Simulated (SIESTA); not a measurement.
## CaHI under changes of volume

One of the cells (24.697 Å³/atom); the others are scaled copies at fixed shape and fractional positions:

```
I Ca H
1.0
     4.07100    0.00000    0.00000
     0.00000    4.07100    0.00000
     0.00000    0.00000    8.94100
I Ca H
2 2 2
Direct
  0.50000 0.00000 0.32500
  0.00000 0.50000 0.67500
  0.50000 0.00000 0.84000
  0.00000 0.50000 0.16000
  0.50000 0.50000 0.00000
  0.00000 0.00000 0.00000
```

```yaml
Program: SIESTA 5.4.2
Functional: PBEsol
Potentials_or_basis: PseudoDojo 0.4 standard (PBEsol files)
Basis: DZP (energy shift 0.003 Ry; two zetas on semicore shells; d shell added on Ca)
Grid_cutoff: 800 Ry
Energy_shift: 0.003 Ry
k_mesh: 5 × 5 × 2
Occupations: fermi-dirac, width 0.05 eV
Spin: no spin polarisation
```

```tsv
volume (Å³/atom)	energy over the lowest point (meV/atom)	pressure (GPa)	gap on the mesh (eV)	largest force (eV/Å)
23.215	0.00	-1.0	3.13	1.033
23.709	4.05	-1.6	3.17	1.008
24.203	10.06	-2.2	3.21	0.985
24.697	17.84	-2.8	3.24	0.965
25.191	?	?	?	?
25.684	37.91	-3.7	3.30	0.926
26.178	49.88	-4.1	3.29	0.909
```

Task: What does the run at 25.191 Å³/atom give?

Result: Energy over the lowest point 27.18 meV/atom; pressure -3.3 GPa; gap on the mesh 3.27 eV; largest force 0.945 eV/Å.

Worked out: A Birch-Murnaghan fit of order 3 (a polynomial in V^(-2/3)) to the other rows has its minimum at 22.60 Å³/atom, just outside them, with B0 = V·E''(V) = 38 GPa and B' = 4.4 at fixed shape and positions, which overstates the stiffness. It gives 27.19 meV/atom at 25.191 Å³/atom, against the run's 27.18, and -dE/dV = -3.3 GPa, against -3.3. 

Energies are extrapolated to zero smearing.

Caveats: spin-orbit coupling is left out, which moves the levels of the heavy elements; an odd mesh through Γ misses points on the zone boundary, where band edges often lie; the basis of atomic orbitals isn't converged, which shifts pressures, moduli and gaps; forces of over 1 eV/Å show positions far from the minimum, so gaps and moduli don't describe the material at rest (some runs).

Timing: 7 timed runs behind this (PBEsol single point; inputs of 6 atoms) took 73 to 83 s of wall time each (median 79 s), on one thread of Arm Neoverse V2. Launch command of the longest: `siesta CaHI.fdf > CaHI.out 2>&1`. The hosts were shared, so the times are rough.
